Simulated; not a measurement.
Debugging a scan of one input key of Rb3Cd, space group Fm-3m (the DFT code, driven from Python).

`edit_rb3cd.py`
```python
"""Keys set on an Input object, for Rb3Cd."""

import dft

xtal = (
    dft.Lattice.fcc(10.002012)
    .space_group(225)
    .atom("Rb", (0.25, 0.75, 0.75))
    .atom("Rb", (0.5, 0.0, 0.0))
    .atom("Cd", (0.0, 0.0, 0.0))
    .primitive()
)

calc = (
    xtal.calculation()
    .basis(420)
    .functional(dft.Functional.LDA)
    .kpoints(4, 4, 4)
    .occupations("fixed", width=0.1)
    .band_table()
)
typed = calc.input()
rows = []
for value in [1, 2, 3]:
    edited = typed.set(dft.key.basis.xc_grid, value)
    summary = dft.Session.from_dict(edited).plan().execute().report
    rows.append((value, summary["free_energy_ev"], summary["n_iterations"], len(summary["eigenvalues_ev"][0]) if "eigenvalues_ev" in summary else 0))
print("       xc grid            F eV      iterations    bands listed")
for row in rows:
    print(f"{str(row[0]):>14s}  {row[1]:14.5f}  {row[2]:14d}  {row[3]:14d}")
print(edited.to_yaml())
```

```console
$ python edit_rb3cd.py
Traceback (most recent call last):
  File "edit_rb3cd.py", line 26, in <module>
    summary = dft.Session.from_dict(edited).plan().execute().report
              ~~~~~~~~~~~~~~~~~~~~~~~~^^^^^^^^
dft.RefusalError: inconsistent input (scf.occupations.method, magnetization): a σ = 0 step fill (method: fixed, or a smearing width below the step floor) cannot realise an odd electron count (47) without a locked total moment — the per-k integer fill puts the same N_el/2 bands in each spin channel; set magnetization.spin_polarized: true with magnetization.spin_locking.lock_magnetization: hard and an odd magnetization.initial_magnetization (the unpaired electron then fills one channel), or use a smearing method with a finite width, such as fermi_dirac
$ echo $?
1
```

What is wrong, and how is it mended?

The correction:

```diff
--- before
+++ after
@@ -18,3 +18,3 @@
     .kpoints(4, 4, 4)
-    .occupations("fixed", width=0.1)
+    .occupations(dft.OccupationsMethod.METHFESSEL_PAXTON)
     .band_table()
```

With that change:

Running `python edit_rb3cd.py` prints:
```text
       xc grid            F eV      iterations    bands listed
             1    -17629.63348               8              29
             2    -17629.63348               8              29
             3    -17629.63348               8              29
crystal:
  lattice:
    bravais: fcc
    a: 10.002012
  space_group: 225
  atoms:
    - { symbol: Rb, position: [0.25, 0.75, 0.75] }
    - { symbol: Rb, position: [0.5, 0.0, 0.0] }
    - { symbol: Cd, position: [0.0, 0.0, 0.0] }
  reduce_to_primitive: true
basis:
  ecutwfc: 420.0
  xc_grid: 3
kpoints:
  mp_grid:
    grid: [4, 4, 4]
hamiltonian:
  xc: lda
scf:
  occupations:
    method: methfessel_paxton
output:
  eigenvalues: true
```

Notes:
- Absolute energies stand on the zero of these potentials, so only differences at equal settings mean something. A total without «per atom» is that of the cell as typed.
- For a metal this k-point mesh is coarse: on a finer one energies can move by several to tens of meV an atom and pressures by half a GPa or more, differences at one mesh by less.
- This cell is a computed structure, which may not be the phase found in nature.
- The whole script took 5.2 s on 1 thread of Intel(R) Xeon(R) 6975P-C (Granite Rapids) (shared host), peak memory 0.51 GiB.

(Lines on the test bed's own set-up are left out of the output.)
